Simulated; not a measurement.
# C2H6BNS: one molecule under many settings, part 2 of 2

Gaussian basis; the settings change from run to run. The steps go on from the part before.

**8. wB97X/aug-cc-pVTZ**

Options: charge -1, multiplicity 2, atoms shaken by 0.15 Å, high accuracy.

File in.yaml:

```yaml
crystal:
  periodic: [false, false, false]
  atoms:
    - {symbol: N, position_ang: [-1.500439, 1.151216, 0.836983]}
    - {symbol: C, position_ang: [-0.918758, -0.003792, 0.197061]}
    - {symbol: B, position_ang: [0.991411, -0.205594, 0.175188]}
    - {symbol: C, position_ang: [1.253680, -1.018019, -0.364761]}
    - {symbol: S, position_ang: [0.608291, 0.318001, -1.441807]}
    - {symbol: H, position_ang: [-2.547568, 1.343980, 0.568123]}
    - {symbol: H, position_ang: [-0.808372, 1.971320, 1.117472]}
    - {symbol: H, position_ang: [-1.473408, -0.683596, -0.239252]}
    - {symbol: H, position_ang: [1.737133, 0.552703, 0.927549]}
    - {symbol: H, position_ang: [2.190640, -1.081480, -0.894059]}
    - {symbol: H, position_ang: [0.350423, -1.929744, -0.971387]}
basis:
  gaussian: {orbitals: aug-cc-pVTZ}
total_charge: -1
magnetization: {spin_polarized: true, initial_magnetization: 1}
hamiltonian: {xc: {name: wB97X}}
accuracy: high
output: {forces: true}
```

Run with:

```sh
dft run in.yaml --threads 4 --pin off --events-out ev --progress --plain --max-ram 10444MiB
```

The log of the run:

```text
Functional definition: wB97X
  name "wB97X"
  cite "Chai & Head-Gordon, J. Chem. Phys. 128, 084106 (2008) doi:10.1063/1.2834918"
  cite "Becke, J. Chem. Phys. 107, 8554 (1997) doi:10.1063/1.475007"
  parameter omega = 0.3/bohr
  parameter cx = 0.157706
  parameter cx1 = 0.726479
  parameter cx2 = 1.04760
  parameter cx3 = -5.70635
  parameter cx4 = 13.2794
  parameter css1 = -4.33879
  parameter css2 = 18.2308
  parameter css3 = -31.7430
  parameter css4 = 17.2901
  parameter cos1 = 2.37031
  parameter cos2 = -11.3995
  parameter cos3 = 6.58405
  parameter cos4 = -3.78132
  # The coefficients of nought are those of the uniform gas.
  exchange = spin_sum(e_x_unif_sr(omega)*poly(b97_u_x, 1 - cx, cx1, cx2, cx3, cx4)) + cx*exact_x_sr(omega)
      + exact_x_lr(omega)
  correlation = spin_sum(e_c_pw_same_spin*poly(b97_u_same, 1, css1, css2, css3, css4))
      + integral(e_c_pw_opposite_spin*poly(b97_u_opposite, 1, cos1, cos2, cos3, cos4))
5564 factors; integrals over basis functions are off by at most 3.5e-9 eV
790 factors; integrals over basis functions are off by at most 2.3e-9 eV
mean field evaluation 1: about -15148.8909 eV, gradient 4.7e1 eV
mean field evaluation 2: about -15140.6504 eV, gradient 5.9e1 eV
mean field evaluation 4: about -15158.7875 eV, gradient 4.6e0 eV
mean field evaluation 8: about -15159.1972 eV, gradient 1.4e0 eV
mean field evaluation 16: about -15159.4012 eV, gradient 1.7e-1 eV
mean field evaluation 32: about -15159.4349 eV, gradient 2.6e-3 eV
mean field evaluation 64: about -15159.4350 eV, gradient 2.7e-8 eV
mean field -15159.43499695 eV, -557.0989607039 hartree, gradient 9.5e-8 eV, S^2 0.751281; 6 other end points of the search recorded, 0 dependent functions left out
the calculation of the forces begins
reference -15159.43499693 eV, -557.0989607030 hartree; 24, 23 occupied and 348, 349 virtual orbitals, 5564 factors
Total energy: -15159.43499693 eV, -557.0989607030 hartree
Atom 0 at    -1.500439     1.151216     0.836983 Å, force     0.508620    -1.551068    -2.032788 eV/Å
Atom 1 at    -0.918758    -0.003792     0.197061 Å, force     5.709224     7.313536     5.031497 eV/Å
Atom 2 at     0.991411    -0.205594     0.175188 Å, force   -17.269148    47.347445    36.568414 eV/Å
Atom 3 at     1.253680    -1.018019    -0.364761 Å, force    12.431729   -49.431615   -35.447925 eV/Å
Atom 4 at     0.608291     0.318001    -1.441807 Å, force    -1.362955     2.235768    -3.672623 eV/Å
Atom 5 at    -2.547568     1.343980     0.568123 Å, force     2.659679     0.192088     0.660259 eV/Å
Atom 6 at    -0.808372     1.971320     1.117472 Å, force    -2.276785    -2.404454    -0.938332 eV/Å
Atom 7 at    -1.473408    -0.683596    -0.239252 Å, force    -3.121537    -3.340304    -2.155229 eV/Å
Atom 8 at     1.737133     0.552703     0.927549 Å, force    -1.306480    -0.886195    -0.829791 eV/Å
Atom 9 at     2.190640    -1.081480    -0.894059 Å, force     0.681213    -1.428617     0.431026 eV/Å
Atom 10 at     0.350423    -1.929744    -0.971387 Å, force     3.346440     1.953417     2.385491 eV/Å
Dipole moment:     2.388864    -1.237594    -0.547059 e Å
```

It took 5 min on 4 threads, shared host; peak memory 7.1 GiB.

Largest force 62.268 eV/Å, ⟨S²⟩ 0.751.

**9. revPBE/cc-pVTZ-DK**

Options: the search for lower states set to light.

File in.yaml:

```yaml
crystal:
  periodic: [false, false, false]
  atoms:
    - {symbol: N, position_ang: [-1.412914, 1.107090, 0.851281]}
    - {symbol: C, position_ang: [-0.760543, 0.100486, 0.280213]}
    - {symbol: B, position_ang: [0.765478, -0.074041, 0.286746]}
    - {symbol: C, position_ang: [1.200822, -1.168722, -0.739927]}
    - {symbol: S, position_ang: [0.585687, 0.294784, -1.621734]}
    - {symbol: H, position_ang: [-2.382869, 1.290769, 0.662822]}
    - {symbol: H, position_ang: [-0.891394, 1.835922, 1.309221]}
    - {symbol: H, position_ang: [-1.405151, -0.642173, -0.181305]}
    - {symbol: H, position_ang: [1.487877, 0.580572, 0.981482]}
    - {symbol: H, position_ang: [2.266794, -1.319139, -0.878585]}
    - {symbol: H, position_ang: [0.611813, -2.062647, -0.929416]}
basis:
  gaussian: {orbitals: cc-pVTZ-DK}
hamiltonian: {xc: {name: revPBE}}
scf: {lower_state_search: light}
output: {forces: true}
```

Launched as before.

The log of the run:

```text
Functional definition: revPBE
  name "revPBE"
  cite "Zhang & Yang, Phys. Rev. Lett. 80, 890 (1998) doi:10.1103/PhysRevLett.80.890"
  cite "Perdew, Burke & Ernzerhof, Phys. Rev. Lett. 77, 3865 (1996) doi:10.1103/PhysRevLett.77.3865"
  parameter kappa = 1.245
  parameter beta = 0.06672455060314922
  exchange = pbe_x(kappa = kappa, mu = beta*pi^2/3)
  correlation = pbe_c(beta = beta)
1351 factors; their error is unknown
mean field evaluation 1: about -15185.1465 eV, gradient 8.9e1 eV
mean field evaluation 2: about -15126.9163 eV, gradient 1.7e2 eV
mean field evaluation 4: about -15202.0268 eV, gradient 2.3e1 eV
mean field evaluation 8: about -15203.7867 eV, gradient 1.6e-1 eV
mean field evaluation 16: about -15203.7551 eV, gradient 5.7e-4 eV
mean field -15203.75505128 eV, -558.7276926593 hartree, gradient 6.4e-5 eV, S^2 0.000000; 0 other end points of the search recorded, 0 dependent functions left out
the calculation of the forces begins
reference -15203.75510054 eV, -558.7276944696 hartree; 23, 23 occupied and 215, 215 virtual orbitals, 1351 factors
Total energy: -15203.75510054 eV, -558.7276944696 hartree
Relativity: scalar
Atom 0 at    -1.412914     1.107090     0.851281 Å, force    -0.270545     0.261342     0.295924 eV/Å
Atom 1 at    -0.760543     0.100486     0.280213 Å, force     0.133813    -0.424624    -0.127253 eV/Å
Atom 2 at     0.765478    -0.074041     0.286746 Å, force     0.156560     0.061707     0.331030 eV/Å
Atom 3 at     1.200822    -1.168722    -0.739927 Å, force     0.167350    -0.383932     0.114732 eV/Å
Atom 4 at     0.585687     0.294784    -1.621734 Å, force    -0.043801     0.459229    -0.655266 eV/Å
Atom 5 at    -2.382869     1.290769     0.662822 Å, force    -0.365976     0.105385    -0.046045 eV/Å
Atom 6 at    -0.891394     1.835922     1.309221 Å, force     0.149590     0.286393     0.160786 eV/Å
Atom 7 at    -1.405151    -0.642173    -0.181305 Å, force    -0.172662    -0.157157    -0.077818 eV/Å
Atom 8 at     1.487877     0.580572     0.981482 Å, force     0.108304     0.073637     0.097701 eV/Å
Atom 9 at     2.266794    -1.319139    -0.878585 Å, force     0.247598    -0.054218    -0.045142 eV/Å
Atom 10 at     0.611813    -2.062647    -0.929416 Å, force    -0.110230    -0.227763    -0.048649 eV/Å
Dipole moment:    -0.688827     0.190786     0.356219 e Å
```

Run time: 1.8 s. Hardware: 4 threads, shared host; peak memory 0.31 GiB.

Largest force 0.801 eV/Å, dipole 3.84 D.

**10. B97/x2c-TZVPPall**

Options: charge +1, multiplicity 2, atoms shaken by 0.08 Å.

File in.yaml:

```yaml
crystal:
  periodic: [false, false, false]
  atoms:
    - {symbol: N, position_ang: [-1.422108, 1.118606, 0.597599]}
    - {symbol: C, position_ang: [-0.765447, 0.185363, 0.225734]}
    - {symbol: B, position_ang: [0.653734, -0.309235, 0.333567]}
    - {symbol: C, position_ang: [1.256094, -1.125625, -0.777539]}
    - {symbol: S, position_ang: [0.471098, 0.352847, -1.671911]}
    - {symbol: H, position_ang: [-2.284025, 1.321437, 0.587102]}
    - {symbol: H, position_ang: [-0.966180, 1.899752, 1.271188]}
    - {symbol: H, position_ang: [-1.398173, -0.682168, -0.170268]}
    - {symbol: H, position_ang: [1.477837, 0.540951, 1.089981]}
    - {symbol: H, position_ang: [2.317732, -1.225002, -0.837335]}
    - {symbol: H, position_ang: [0.497413, -1.983741, -0.947239]}
basis:
  gaussian: {orbitals: x2c-TZVPPall}
total_charge: 1
magnetization: {spin_polarized: true, initial_magnetization: 1}
hamiltonian: {xc: {name: B97}}
```

The command is unchanged.

The log of the run:

```text
Functional definition: B97
  name "B97"
  cite "Becke, J. Chem. Phys. 107, 8554 (1997) doi:10.1063/1.475007"
  parameter cx = 0.1943
  parameter cx0 = 0.8094
  parameter cx1 = 0.5073
  parameter cx2 = 0.7481
  parameter css0 = 0.1737
  parameter css1 = 2.3487
  parameter css2 = -2.4868
  parameter cos0 = 0.9454
  parameter cos1 = 0.7471
  parameter cos2 = -4.5961
  exchange = spin_sum(e_x_unif_s*poly(b97_u_x, cx0, cx1, cx2)) + cx*exact_x
  correlation = spin_sum(e_c_pw_same_spin*poly(b97_u_same, css0, css1, css2))
      + integral(e_c_pw_opposite_spin*poly(b97_u_opposite, cos0, cos1, cos2))
1343 factors; their error is unknown
mean field evaluation 1: about -15165.1724 eV, gradient 7.8e1 eV
mean field evaluation 2: about -15084.5498 eV, gradient 1.4e2 eV
mean field evaluation 4: about -15191.2630 eV, gradient 1.9e1 eV
mean field evaluation 8: about -15193.2895 eV, gradient 1.1e-1 eV
mean field evaluation 16: about -15193.3024 eV, gradient 7.1e-3 eV
mean field evaluation 32: about -15193.3024 eV, gradient 4.4e-6 eV
mean field -15193.30244143 eV, -558.3435663322 hartree, gradient 4.4e-6 eV, S^2 0.756056; 3 other end points of the search recorded, 0 dependent functions left out
reference -15193.30246778 eV, -558.3435673005 hartree; 23, 22 occupied and 227, 228 virtual orbitals, 1343 factors
Total energy: -15193.30246778 eV, -558.3435673005 hartree
Relativity: scalar
```

Wall time 20 s (4 threads, shared host); peak memory 1.2 GiB.

⟨S²⟩ 0.756.

**11. The runs in one table**

| level | charge | multiplicity | geometry | functions | energy (eV) | time |
| --- | --- | --- | --- | --- | --- | --- |
| wB97/6-31++G** | 0 | 1 | relaxed, point charge | 135 | -15172.227 | 2.9 s |
| r2SCAN50/def2-SVPD | 0 | 3 | relaxed | 155 | -15187.500 | 6 s |
| revPBE0/def2-mTZVPP | -1 | 2 | relaxed | 138 | -15170.207 | 15 s |
| B3LYP5/pcseg-2 | 0 | 1 | relaxed | 238 | -15171.575 | 14 s |
| wB97/ANO-RCC-VTZP | 0 | 1 | relaxed | 238 | -15206.130 | 2.5 min |
| r2SCANh/def2-SVP | 0 | 1 | relaxed | 104 | -15163.224 | 0.85 s |
| wB97X/aug-cc-pVTZ | -1 | 2 | shaken | 372 | -15159.435 | 5 min |
| revPBE/cc-pVTZ-DK | 0 | 1 | relaxed | 238 | -15203.755 | 1.8 s |
| B97/x2c-TZVPPall | 1 | 2 | shaken | 250 | -15193.302 | 20 s |

**12. Outcome**

The summary covers parts 1 to 2.

```
                                         quantity                     value
                                             runs                         9
                                         quickest  r2SCANh/def2-SVP, 0.85 s
                                          slowest  wB97X/aug-cc-pVTZ, 5 min
spread of total energies, same state and geometry                   42.9 eV
                  dipole, same state and geometry            3.84 to 4.11 D
```

What this shows: Run time spans a factor of 355, from r2SCANh/def2-SVP to wB97X/aug-cc-pVTZ. The jobs differ in tasks and options as well as level. The totals spread over 43 eV; they can't be compared across methods or bases. Some of these runs are scalar-relativistic and others not, which shifts the totals of all-electron atoms past neon by eV; core potentials, where a basis has them, take the core out of the total altogether. At the PBE0-D4/def2-TZVP geometry and in the same state, runs without warnings or point charges leave forces up to 0.80 eV/Å (revPBE/cc-pVTZ-DK). At that geometry and state the dipole changes by 7 % between the lowest and highest value.
